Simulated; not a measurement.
# NaH6Rh: a trial structure relaxed, part 2 of 2

The task: take a trial cell of NaH6Rh to zero force and stress.

DFT PBE, scalar-relativistic, plane waves, PAW.

### Step 4. Full relaxation

The end of the coarse run is made exact in the group found at a tolerance of 0.06 Å and reduced to its primitive cell.

Input file input.yaml:

```yaml
crystal:
  lattice:
    - [3.9912754572, 0.0, 0.0]
    - [0.0, 3.9912754572, 0.0]
    - [0.0, 0.0, 3.9912754572]
  atoms:
    - { symbol: Na, position: [0.5, 0.5, 0.5] }
    - { symbol: H, position: [0.0, 0.5, 0.8874142307] }
    - { symbol: H, position: [0.5, 0.1125857693, 0.0] }
    - { symbol: H, position: [0.8874142307, 0.0, 0.5] }
    - { symbol: H, position: [0.0, 0.5, 0.1125857693] }
    - { symbol: H, position: [0.5, 0.8874142307, 0.0] }
    - { symbol: H, position: [0.1125857693, 0.0, 0.5] }
    - { symbol: Rh, position: [0.0, 0.0, 0.0] }
basis:
  ecutwfc: 420
kpoints:
  mp_grid: { grid: [10, 10, 10] }
hamiltonian:
  xc: pbe
scf:
  occupations: { method: gaussian, width: 0.1 }
output:
  forces: true
  stress: true
  eigenvalues: true
  write_density: true
  write_potential: true
  elf: true
  volumetric_format: npy
relax:
  adjacent_minimum: "off"
  f_tol: 0.01
  max_steps: 80
  cell: { stress_tol: 0.05 }
```

Started as:

```sh
$ dft run input.yaml --threads 1 --pin off --max-ram 2048MiB --backend cpu --events-out ev --progress --plain --runs-dir out
```

What it wrote:

```text
Warning: RAYON_NUM_THREADS=1 ignored (pool sized by the plan → 1); use --threads N
Engine: dft, aarch64-unknown-linux-gnu
Pseudopotentials: kind: paw
Pseudopotential: Na, paw, valence charge 9, recommended cutoff 420 eV (normal), Na.paw
Pseudopotential: H, paw, valence charge 1, recommended cutoff 420 eV (normal), H.paw
Pseudopotential: Rh, paw, valence charge 17, recommended cutoff 420 eV (normal), Rh.paw
Functional definition: PBE
  parameter kappa = 0.804
  parameter beta = 0.06672455060314922
  exchange = pbe_x(kappa = kappa, mu = beta*pi^2/3)
  correlation = pbe_c(beta = beta)
Crystal: 8 atoms, lattice volume = 63.582 Å³
Basis set: ecut = 420 eV, 1237 PW (Γ), exchange–correlation on 54×54×54 points (8 copies of the dense FFT grid, shifted against one another)
Bands: 24, of which v1, the nominal top of the filled ones, is band 16 counted from 1 (15 counted from 0)
Symmetry: 24 space group operations
Space group: Pm-3 (ITA 200), of the structure as read, at distance tolerance 4.0e-5 Å
k-points: 76 of 1000
Non-local potential: Na, projectors of the file, l = 0: 3, l = 1: 2, l = 2: 1
Non-local potential: H, projectors of the file, l = 0: 2, l = 1: 1
Non-local potential: Rh, projectors of the file, l = 0: 3, l = 1: 2, l = 2: 2, l = 3: 1
PAW form: soft (Blöchl's): semilocal exchange-correlation on the pseudo side does not see the compensation charge
PAW one-centre angular grid: Na, 110 points (default); XC on 64 Gauss nodes
PAW one-centre angular grid: H, 110 points (default); XC on 64 Gauss nodes
PAW one-centre angular grid: Rh, 590 points (default); XC on 64 Gauss nodes
Initial density: superposition of atomic densities (neutral atoms: chi_scale 0, normalization atom), corrected by the library's trained network
Initial wavefunctions: pseudopotential atomic-orbital guess
Functional: x = pbe(κ = 0.804, μ = 0.2195149727645171), c = pbe(β = 0.06672455060314922)
SCF iter   1: F=—  HF=-7981.886050 eV  |F-HF|=—  |Δ(HF+E_count)|=         —  Δρ=3.24e-2  dr2=1.11e-1  ethr=1.77e-3  ⟨swp⟩=5.4  Hψ=7724  notcnv=0  defer=33
preconditioner: auto → Kerker (q_TF=auto, 2.433 Å⁻¹)  [metal: Δε(μ)=0.050 eV  Ē_g=9.882 eV  σ=0.100 eV  W_gap=0.27  n_scr=18 (ndim 8)  ℏωp=18.6 eV  f_vac=0.000  D(μ)=1.26/eV (n_scr^D=6)]
SCF iter   2: F=—  HF=-7981.876746 eV  |F-HF|=—  |Δ(HF+E_count)|=   9.30e-3  Δρ=1.67e-2  dr2=3.10e-2  ethr=3.46e-4  ⟨swp⟩=1.0  Hψ=2432  notcnv=0  defer=38
SCF iter   3: F=—  HF=-7981.871504 eV  |F-HF|=—  |Δ(HF+E_count)|=   5.24e-3  Δρ=7.29e-4  dr2=2.49e-4  ethr=9.69e-5  ⟨swp⟩=1.0  Hψ=1649  notcnv=0  defer=38
SCF iter   4: F=—  HF=-7981.871569 eV  |F-HF|=—  |Δ(HF+E_count)|=   6.49e-5  Δρ=2.31e-4  dr2=5.43e-5  ethr=7.78e-7  ⟨swp⟩=2.1  Hψ=2826  notcnv=0  defer=38
SCF iter   5: F=—  HF=-7981.871482 eV  |F-HF|=—  |Δ(HF+E_count)|=   8.63e-5  Δρ=9.02e-5  dr2=1.06e-5  ethr=1.70e-7  ⟨swp⟩=2.0  Hψ=1951  notcnv=0  defer=38
SCF iter   6: F=—  HF=-7981.871480 eV  |F-HF|=—  |Δ(HF+E_count)|=   2.31e-6  Δρ=4.09e-5  dr2=1.64e-6  ethr=3.33e-8  ⟨swp⟩=2.0  Hψ=2238  notcnv=0  defer=38
SCF iter   7: F=-7981.871479 eV  HF=-7981.871479 eV  |F-HF|=1.35e-8  |Δ(HF+E_count)|=   7.18e-7  Δρ=1.48e-5  dr2=8.96e-8  ethr=3.13e-10  ⟨swp⟩=10.7  Hψ=12181  notcnv=0
SCF 1 converged in 7 iterations: F = -7981.871479 eV  dr2 = 8.96e-8
relax step   1: F+E_penalty+E_count = -7981.87147925 eV  Δ(F+E_penalty+E_count) = +0.000e0 eV  max|allowed force component| = 2.268e-2 eV/Å  Δτ_max = 0.0000 Å  P = +0.547 GPa  Ω = 63.582 Å³  (7 SCF iters, dr2 threshold 1.00e-7 eV, accepted)
Crystal: 8 atoms, lattice volume = 64.592 Å³
Initial density: handed on by an earlier stage of this run
Initial wavefunctions: those handed on with the density
iter 1 solved again at ethr=4.45e-5 eV; its pass at ethr=3.10e-3 eV (dr2=1.42e-2 eV) is discarded
SCF iter   1: F=—  HF=-7981.873971 eV  |F-HF|=—  |Δ(HF+E_count)|=         —  Δρ=3.76e-3  dr2=1.53e-2  ethr=4.45e-5  ⟨swp⟩=1.0  Hψ=9035  notcnv=0
preconditioner: auto → Kerker (q_TF=auto, 2.427 Å⁻¹)  [metal: Δε(μ)=0.042 eV  Ē_g=9.790 eV  σ=0.100 eV  W_gap=0.22  n_scr=18 (ndim 8)  ℏωp=18.5 eV  f_vac=0.000  D(μ)=1.29/eV (n_scr^D=6)]
SCF iter   2: F=—  HF=-7981.872457 eV  |F-HF|=—  |Δ(HF+E_count)|=   1.51e-3  Δρ=1.63e-3  dr2=3.22e-3  ethr=4.45e-5  ⟨swp⟩=1.0  Hψ=1824  notcnv=0
SCF iter   3: F=—  HF=-7981.872053 eV  |F-HF|=—  |Δ(HF+E_count)|=   4.04e-4  Δρ=2.92e-4  dr2=6.45e-5  ethr=1.01e-5  ⟨swp⟩=1.0  Hψ=1825  notcnv=0
SCF iter   4: F=—  HF=-7981.871945 eV  |F-HF|=—  |Δ(HF+E_count)|=   1.08e-4  Δρ=5.29e-5  dr2=1.89e-6  ethr=2.02e-7  ⟨swp⟩=2.2  Hψ=2458  notcnv=0
iter 5 did not close the SCF: its close was put off for the readings that it lacked (scf_convergence_deferred on its scf_iter line)
SCF iter   5: F=-7981.871945 eV  HF=-7981.871945 eV  |F-HF|=3.08e-7  |Δ(HF+E_count)|=   1.56e-7  Δρ=2.10e-5  dr2=3.88e-7  ethr=5.89e-9  ⟨swp⟩=2.3  Hψ=2982  notcnv=0
SCF iter   6: F=-7981.871945 eV  HF=-7981.871945 eV  |F-HF|=1.33e-8  |Δ(HF+E_count)|=   1.28e-7  Δρ=7.90e-6  dr2=4.86e-8  ethr=1.21e-9  ⟨swp⟩=6.2  Hψ=10008  notcnv=0
SCF 2 converged in 6 iterations: F = -7981.871945 eV  dr2 = 4.86e-8
relax step   2: F+E_penalty+E_count = -7981.87194527 eV  Δ(F+E_penalty+E_count) = -4.660e-4 eV  max|allowed force component| = 5.290e-2 eV/Å  Δτ_max = 0.0032 Å  P = -0.182 GPa  Ω = 64.592 Å³  energy of the carried Pulay correction = -1.378e-3 eV  (6 SCF iters, dr2 threshold 7.47e-7 eV, accepted)
Crystal: 8 atoms, lattice volume = 64.886 Å³
Basis set: ecut = 420 eV, 1309 PW (Γ), exchange–correlation on 54×54×54 points (8 copies of the dense FFT grid, shifted against one another)
iter 1 solved again at ethr=2.78e-5 eV; its pass at ethr=3.10e-3 eV (dr2=8.90e-3 eV) is discarded
SCF iter   1: F=—  HF=-7981.871914 eV  |F-HF|=—  |Δ(HF+E_count)|=         —  Δρ=3.15e-3  dr2=9.20e-3  ethr=2.78e-5  ⟨swp⟩=1.5  Hψ=7616  notcnv=0
preconditioner: auto → Kerker (q_TF=auto, 2.425 Å⁻¹)  [metal: Δε(μ)=0.027 eV  Ē_g=9.791 eV  σ=0.100 eV  W_gap=0.15  n_scr=18 (ndim 8)  ℏωp=18.4 eV  f_vac=0.000  D(μ)=1.30/eV (n_scr^D=6)]
SCF iter   2: F=—  HF=-7981.871023 eV  |F-HF|=—  |Δ(HF+E_count)|=   8.92e-4  Δρ=1.47e-3  dr2=2.17e-3  ethr=2.78e-5  ⟨swp⟩=1.0  Hψ=1824  notcnv=0
SCF iter   3: F=—  HF=-7981.870714 eV  |F-HF|=—  |Δ(HF+E_count)|=   3.08e-4  Δρ=2.42e-4  dr2=7.73e-5  ethr=6.77e-6  ⟨swp⟩=1.0  Hψ=1824  notcnv=0
SCF iter   4: F=—  HF=-7981.870579 eV  |F-HF|=—  |Δ(HF+E_count)|=   1.35e-4  Δρ=7.82e-5  dr2=9.55e-6  ethr=2.42e-7  ⟨swp⟩=1.5  Hψ=1981  notcnv=0
SCF iter   5: F=—  HF=-7981.870577 eV  |F-HF|=—  |Δ(HF+E_count)|=   2.25e-6  Δρ=3.14e-5  dr2=8.03e-7  ethr=2.98e-8  ⟨swp⟩=1.9  Hψ=2626  notcnv=0
SCF iter   6: F=-7981.870577 eV  HF=-7981.870577 eV  |F-HF|=5.41e-9  |Δ(HF+E_count)|=   2.43e-7  Δρ=1.31e-5  dr2=8.20e-8  ethr=5.46e-10  ⟨swp⟩=9.0  Hψ=11469  notcnv=0
SCF 3 converged in 6 iterations: F = -7981.870577 eV  dr2 = 8.20e-8
  Residual-converged pass: ⟨swp⟩=1.0  Hψ=2128  notcnv=0  max |occ|·‖R‖ = 7.0e-9 eV (tolerance 1.0e-8 eV)  dr2=8.20e-8  dr2_onsite=2.55e-8  max |Δocc| = 1.3e-10
relax step   3: F+E_penalty+E_count = -7981.87057673 eV  Δ(F+E_penalty+E_count) = +1.369e-3 eV  max|allowed force component| = 1.005e-1 eV/Å  Δτ_max = 0.0080 Å  P = +0.287 GPa  Ω = 64.886 Å³  energy of the carried Pulay correction = -1.776e-3 eV  (6 SCF iters, dr2 threshold 1.75e-7 eV, rejected (line search))
Crystal: 8 atoms, lattice volume = 64.659 Å³
iter 1 solved again at ethr=1.35e-5 eV; its pass at ethr=3.10e-3 eV (dr2=4.32e-3 eV) is discarded
SCF iter   1: F=—  HF=-7981.872934 eV  |F-HF|=—  |Δ(HF+E_count)|=         —  Δρ=2.18e-3  dr2=4.46e-3  ethr=1.35e-5  ⟨swp⟩=1.2  Hψ=7380  notcnv=0
preconditioner: auto → Kerker (q_TF=auto, 2.426 Å⁻¹)  [metal: Δε(μ)=0.075 eV  Ē_g=9.762 eV  σ=0.100 eV  W_gap=0.37  n_scr=18 (ndim 8)  ℏωp=18.5 eV  f_vac=0.000  D(μ)=1.37/eV (n_scr^D=6)]
SCF iter   2: F=—  HF=-7981.872508 eV  |F-HF|=—  |Δ(HF+E_count)|=   4.26e-4  Δρ=1.01e-3  dr2=1.04e-3  ethr=1.35e-5  ⟨swp⟩=1.0  Hψ=1824  notcnv=0
SCF iter   3: F=—  HF=-7981.872364 eV  |F-HF|=—  |Δ(HF+E_count)|=   1.44e-4  Δρ=1.64e-4  dr2=3.44e-5  ethr=3.26e-6  ⟨swp⟩=1.0  Hψ=1824  notcnv=0
SCF iter   4: F=—  HF=-7981.872249 eV  |F-HF|=—  |Δ(HF+E_count)|=   1.15e-4  Δρ=5.15e-5  dr2=3.76e-6  ethr=1.08e-7  ⟨swp⟩=1.8  Hψ=2159  notcnv=0
SCF iter   5: F=—  HF=-7981.872249 eV  |F-HF|=—  |Δ(HF+E_count)|=   9.39e-7  Δρ=2.46e-5  dr2=5.14e-7  ethr=1.17e-8  ⟨swp⟩=2.3  Hψ=2808  notcnv=0
SCF iter   6: F=—  HF=-7981.872250 eV  |F-HF|=—  |Δ(HF+E_count)|=   1.01e-6  Δρ=8.23e-6  dr2=4.11e-8  ethr=1.61e-9  ⟨swp⟩=2.0  Hψ=2470  notcnv=0
SCF iter   7: F=—  HF=-7981.872250 eV  |F-HF|=—  |Δ(HF+E_count)|=   1.11e-8  Δρ=2.54e-6  dr2=5.49e-9  ethr=1.28e-10  ⟨swp⟩=2.5  Hψ=2845  notcnv=0
SCF iter   8: F=—  HF=-7981.872250 eV  |F-HF|=—  |Δ(HF+E_count)|=   1.20e-9  Δρ=5.90e-7  dr2=1.76e-10  ethr=1.72e-11  ⟨swp⟩=2.2  Hψ=2667  notcnv=0
SCF iter   9: F=-7981.872250 eV  HF=-7981.872250 eV  |F-HF|=2.73e-12  |Δ(HF+E_count)|=  2.03e-10  Δρ=1.92e-7  dr2=3.15e-11  ethr=1.00e-12  ⟨swp⟩=5.8  Hψ=6554  notcnv=0
SCF 4 converged in 9 iterations: F = -7981.872250 eV  dr2 = 3.15e-11
relax step   4: F+E_penalty+E_count = -7981.87225046 eV  Δ(F+E_penalty+E_count) = -3.052e-4 eV  max|allowed force component| = 2.322e-3 eV/Å  Δτ_max = 0.0026 Å  P = -0.004 GPa  Ω = 64.659 Å³  energy of the carried Pulay correction = -1.470e-3 eV  (9 SCF iters, accepted)
Initial wavefunctions: pseudopotential atomic-orbital guess (no wavefunctions were taken with the density)
iter 1 solved again at ethr=5.05e-8 eV; its pass at ethr=3.10e-3 eV (dr2=1.62e-5 eV) is discarded
SCF iter   1: F=—  HF=-7981.872545 eV  |F-HF|=—  |Δ(HF+E_count)|=         —  Δρ=3.21e-4  dr2=1.88e-6  ethr=5.05e-8  ⟨swp⟩=3.1  Hψ=12235  notcnv=0
preconditioner: auto → Kerker (q_TF=auto, 2.426 Å⁻¹)  [metal: Δε(μ)=0.070 eV  Ē_g=9.777 eV  σ=0.100 eV  W_gap=0.34  n_scr=18 (ndim 8)  ℏωp=18.5 eV  f_vac=0.000  D(μ)=1.35/eV (n_scr^D=6)]
SCF iter   2: F=—  HF=-7981.873440 eV  |F-HF|=—  |Δ(HF+E_count)|=   8.95e-4  Δρ=1.63e-4  dr2=5.46e-7  ethr=5.86e-9  ⟨swp⟩=2.0  Hψ=2672  notcnv=0
SCF iter   3: F=—  HF=-7981.873701 eV  |F-HF|=—  |Δ(HF+E_count)|=   2.61e-4  Δρ=3.63e-5  dr2=2.71e-8  ethr=1.71e-9  ⟨swp⟩=2.0  Hψ=2589  notcnv=0
SCF iter   4: F=—  HF=-7981.873714 eV  |F-HF|=—  |Δ(HF+E_count)|=   1.32e-5  Δρ=1.55e-6  dr2=8.05e-10  ethr=8.47e-11  ⟨swp⟩=2.0  Hψ=2636  notcnv=0
iter 5 did not close the SCF: its close was put off for the readings that it lacked (scf_convergence_deferred on its scf_iter line)
SCF iter   5: F=-7981.873714 eV  HF=-7981.873714 eV  |F-HF|=3.46e-11  |Δ(HF+E_count)|=   5.76e-9  Δρ=3.24e-7  dr2=4.37e-11  ethr=2.51e-12  ⟨swp⟩=2.0  Hψ=2648  notcnv=0
SCF iter   6: F=-7981.873714 eV  HF=-7981.873714 eV  |F-HF|=2.73e-12  |Δ(HF+E_count)|=  4.18e-11  Δρ=1.41e-7  dr2=1.69e-11  ethr=1.00e-12  ⟨swp⟩=4.0  Hψ=7179  notcnv=0
SCF 5 converged in 6 iterations: F = -7981.873714 eV  dr2 = 1.69e-11
relax step   5: F+E_penalty+E_count = -7981.87371393 eV  Δ(F+E_penalty+E_count) = -1.463e-3 eV  max|allowed force component| = 2.906e-3 eV/Å  Δτ_max = 0.0000 Å  P = +0.008 GPa  Ω = 64.659 Å³  stress off target by 8.23e-3 GPa  SCF on the basis re-selected at this cell (its energy is not comparable with the rows above)  (6 SCF iters)
basis re-selected at this cell: Δ(F+E_penalty+E_count) = -1.463e-3 eV, ΔP = +0.012 GPa vs the last step (what re-selecting the basis moved, of the pressure what is left beyond the Pulay correction that the steps carried, after the strain that the cell walked since its last selection, with what the two solves' SCF thresholds leave and, on support functions, any second-order correction that the steps lacked; it is no measure of the basis error at this ecutwfc). This SCF's stress stands 8.23e-3 GPa from its target on what of the cell is left free (relax.cell.stress_tol is 5.00e-2 GPa) and its largest allowed force component is 2.91e-3 eV/Å (relax.f_tol is 1.00e-2 eV/Å): within both
SCF converged after 6 iterations
Free energy (F): -7981.873714 eV
Harris-Foulkes:  -7981.873714 eV  (|F-HF|=2.73e-12)
Internal energy: -7981.866967 eV  (E = F + TS)
E sigma→0 (E₀):  -7981.870340 eV
Entropy (-TS):   -0.006747 eV (-0.843 meV/atom)
Fermi energy:    7.981303 eV
--- Per-component energies (eV) ---
  E_band       = -535.660325
  E_kinetic    = 777.432929
  E_local      = -4025.064414  (includes V_loc(G=0)·N_el)
  E_nonlocal   = 482.743981
  E_hartree    = 1472.314777
  E_xc         = -313.759039
  E_vxc        = -397.072758  (∫ρ·V_xc dr)
  E_paw        = -3855.342800  (= ΣΔE_a)
  E_vpaw       = -318.323617  (= ΣTr[D̂ρ^β])
  E_aug_tail   = -0.006136  (compensation charges beyond the density's cutoff)
  E_ewald      = -2520.186265
  E_smearing   = -0.006747  (= −TS)
  E_closure    = 0.000000  (closes the sum)
  Σ components = -7981.873714   (vs F -7981.873714, Δ=0.00e0)
--- Forces (eV/Å), atoms counted from 1 ---
  atom   1  Na    -0.00000000     0.00000000    -0.00000000
  atom   2  H      0.00000000    -0.00000000     0.00290606
  atom   3  H     -0.00000000    -0.00290606    -0.00000000
  atom   4  H      0.00290606    -0.00000000     0.00000000
  atom   5  H     -0.00000000     0.00000000    -0.00290606
  atom   6  H      0.00000000     0.00290606     0.00000000
  atom   7  H     -0.00290606     0.00000000    -0.00000000
  atom   8  Rh     0.00000000     0.00000000     0.00000000
  max |Σ_I F_I| component: 1.17e-19 eV/Å
--- Stress (GPa, compression-positive) ---
        0.008227      -0.000000      -0.000000
       -0.000000       0.008227       0.000000
       -0.000000       0.000000       0.008227
  P = ⅓ Tr σ = 0.0082 GPa (0.082 kbar)
--- Band table (eV; the first three rows and the last of 76) ---
  k-point 0: bands = ["-70.8810", "-46.0763", "-38.8512", "-38.8512", "-38.8512", "-17.9952", "-17.9952", "-17.9952", "-4.3110", "-1.7165", "-1.7165", "5.2630", "5.2630", "5.2630", "8.3756", "8.3756", "8.3756", "8.6573", "8.6573", "11.3764", "14.6263", "14.6263", "14.6263", "15.5270"]
  k-point 1: bands = ["-70.8810", "-46.0763", "-38.8519", "-38.8512", "-38.8512", "-17.9964", "-17.9951", "-17.9951", "-4.2393", "-1.7142", "-1.7044", "5.1506", "5.2161", "5.2668", "7.5755", "8.4518", "8.5939", "8.6583", "9.0110", "11.6917", "13.8226", "14.5181", "14.6467", "15.4832"]
  k-point 2: bands = ["-70.8809", "-46.0762", "-38.8538", "-38.8511", "-38.8511", "-17.9994", "-17.9949", "-17.9948", "-4.0365", "-1.7193", "-1.6724", "4.9009", "5.1016", "5.2766", "6.6448", "8.6365", "8.6478", "8.8429", "9.1578", "12.1517", "13.2888", "14.1586", "14.6777", "15.3251"]
  k-point 75: bands = ["-70.8805", "-46.0756", "-38.8579", "-38.8579", "-38.8579", "-18.0035", "-18.0035", "-18.0035", "-1.2926", "-1.2926", "-1.2926", "3.5313", "3.5313", "3.5313", "5.1798", "5.1798", "7.4852", "9.7819", "9.7819", "9.7819", "11.1413", "17.9037", "17.9037", "17.9037"]
--- Relaxed structure (4 steps of the walk, 3 accepted, 1 SCFs on fresh bases) ---
  F+E_penalty+E_count = -7981.87371393 eV   max|allowed force component| = 2.906e-3 eV/Å   (the final SCF, on the basis selected at the relaxed cell)
  cell:  # Å, volume = 64.6591 Å³
    - [4.013684750078907, 4.237045877651919e-33, -4.012354050806741e-36]
    - [4.237045877651919e-33, 4.013684750078907, 0.0]
    - [-4.012354050806741e-36, 0.0, 4.013684750078907]
  atoms:
    - { symbol: Na, position: [0.49999999999999994, 0.49999999999999994, 0.49999999999999994] }
    - { symbol: H, position: [1.358215167196323e-20, 0.49999999999999994, 0.8888644074506938] }
    - { symbol: H, position: [0.49999999999999994, 0.1111355925493061, -4.074645501589002e-20] }
    - { symbol: H, position: [0.8888644074506938, -2.716430334392639e-20, 0.49999999999999994] }
    - { symbol: H, position: [1.3582151671963148e-20, 0.49999999999999994, 0.1111355925493061] }
    - { symbol: H, position: [0.49999999999999994, 0.8888644074506938, -4.074645501589002e-20] }
    - { symbol: H, position: [0.1111355925493061, -2.716430334392641e-20, 0.49999999999999994] }
    - { symbol: Rh, position: [1.3582151671963212e-20, -2.71643033439267e-20, -4.074645501589001e-20] }
```

Wall time 29 s (1 thread of Arm Neoverse V2, shared host); peak memory 0.4 GiB.

Step by step:

| step | energy from step 1 (eV/cell) | largest force component (eV/Å) | pressure (GPa) | volume (Å³) |
| --- | --- | --- | --- | --- |
| 1 | 0.0000 | 0.0227 | 0.55 | 63.58 |
| 2 | -0.0005 | 0.0529 | -0.18 | 64.59 |
| 3 | 0.0009 | 0.1005 | 0.29 | 64.89 |
| 4 | -0.0008 | 0.0023 | 0.00 | 64.66 |
| 5 | -0.0022 | 0.0029 | 0.01 | 64.66 |

Step 1 is the start. Step 5 repeats the geometry before it on a plane-wave basis chosen anew for that cell, so its energy need not be comparable with the rows above. Step 3 was tried and not accepted.

|  | before | after | change |
| --- | --- | --- | --- |
| a (Å) | 3.991 | 4.014 | +0.6 % |
| b (Å) | 3.991 | 4.014 | +0.6 % |
| c (Å) | 3.991 | 4.014 | +0.6 % |
| volume (Å³/atom) | 7.95 | 8.08 | +1.7 % |
| shortest distance (Å) | 0.899 | 0.892 | -0.7 % |
| space group (0.01 Å) | Pm-3 | Pm-3 | same |

Forces and stress were held to the start's 24 operations: a distortion of lower symmetry was not tested.

Density in a lattice plane of the grid's cell (edges 4.01 and 4.01 Å, at 0.500 of the third edge), which holds Na and H.

Values in e/Å³, 12 rows by 12 columns:
```
 1.54  0.76  0.25  0.09  0.04  0.03  0.03  0.03  0.04  0.09  0.25  0.76
 0.96  0.50  0.18  0.08  0.04  0.03  0.03  0.03  0.04  0.08  0.18  0.50
 0.27  0.19  0.10  0.06  0.05  0.08  0.10  0.08  0.05  0.06  0.10  0.19
 0.09  0.08  0.06  0.05  0.14  0.50  0.95  0.50  0.14  0.05  0.06  0.08
 0.04  0.04  0.04  0.08  0.50  5.69 10.61  5.69  0.50  0.08  0.04  0.04
 0.04  0.03  0.03  0.10  0.95 10.61 18.27 10.61  0.95  0.10  0.03  0.03
 0.04  0.04  0.04  0.08  0.50  5.69 10.61  5.69  0.50  0.08  0.04  0.04
 0.09  0.08  0.06  0.05  0.14  0.50  0.95  0.50  0.14  0.05  0.06  0.08
 0.27  0.19  0.10  0.06  0.05  0.08  0.10  0.08  0.05  0.06  0.10  0.19
 0.96  0.50  0.18  0.08  0.04  0.03  0.03  0.03  0.04  0.08  0.18  0.50
 1.54  0.76  0.25  0.09  0.04  0.03  0.03  0.03  0.04  0.09  0.25  0.76
 1.14  0.70  0.26  0.09  0.04  0.04  0.04  0.04  0.04  0.09  0.26  0.70
```
Columns run along the first of these edges and rows up along the second, over one cell in 12 and 12 even steps from the bottom left corner. Atoms in the plane (fractional): Na at (0.50, 0.50), H at (0.00, 0.89), H at (0.00, 0.11).

ELF in the same plane.

Values, 12 rows by 12 columns:
```
0.99 0.96 0.69 0.21 0.06 0.03 0.03 0.03 0.06 0.21 0.69 0.96
0.98 0.94 0.63 0.19 0.04 0.02 0.02 0.02 0.04 0.19 0.63 0.94
0.85 0.74 0.39 0.08 0.02 0.04 0.07 0.04 0.02 0.08 0.39 0.74
0.40 0.30 0.11 0.02 0.08 0.45 0.56 0.45 0.08 0.02 0.11 0.30
0.09 0.07 0.03 0.04 0.44 0.58 0.49 0.58 0.44 0.04 0.03 0.07
0.04 0.03 0.02 0.07 0.56 0.49 0.25 0.49 0.56 0.07 0.02 0.03
0.09 0.07 0.03 0.04 0.44 0.58 0.49 0.58 0.44 0.04 0.03 0.07
0.40 0.30 0.11 0.02 0.08 0.45 0.56 0.45 0.08 0.02 0.11 0.30
0.85 0.74 0.39 0.08 0.02 0.04 0.07 0.04 0.02 0.08 0.39 0.74
0.98 0.94 0.63 0.19 0.04 0.02 0.02 0.02 0.04 0.19 0.63 0.94
0.99 0.96 0.69 0.21 0.06 0.03 0.03 0.03 0.06 0.21 0.69 0.96
0.97 0.94 0.67 0.21 0.06 0.04 0.04 0.04 0.06 0.21 0.67 0.94
```
Columns run along the first of these edges and rows up along the second, over one cell in 12 and 12 even steps from the bottom left corner. Atoms in the plane (fractional): Na at (0.50, 0.50), H at (0.00, 0.89), H at (0.00, 0.11).

Both are smooth fields of the valence electrons: close to the nuclei they are not physical.

Outside the cores ELF peaks at 0.99 at H.

### Step 5. Results

What follows sums up all 2 parts. Changes of volume or cell count from the first structure of part 1.

| quantity | value |
| --- | --- |
| symmetry at the end (tolerance 0.05 Å) | space group Pm-3 (No. 200) |
| conventional cell | a = 4.014 Å, b = 4.014 Å, c = 4.014 Å, α = 90.00°, β = 90.00°, γ = 90.00° |
| volume | 8.08 Å³/atom |
| energy over the elements (uncorrected; H, N, O, F and Cl as molecules) | +0.33 eV/atom |
| gap on the mesh | none (metal) |

What this shows: The space group Pm-3 (No. 200) is kept, and the volume per atom shrinks by 24.4 % from the first guess. The formation energy is positive, so the separate elements lie lower. No finished test with a distortion of lower symmetry is shown, so the end may be a saddle point.
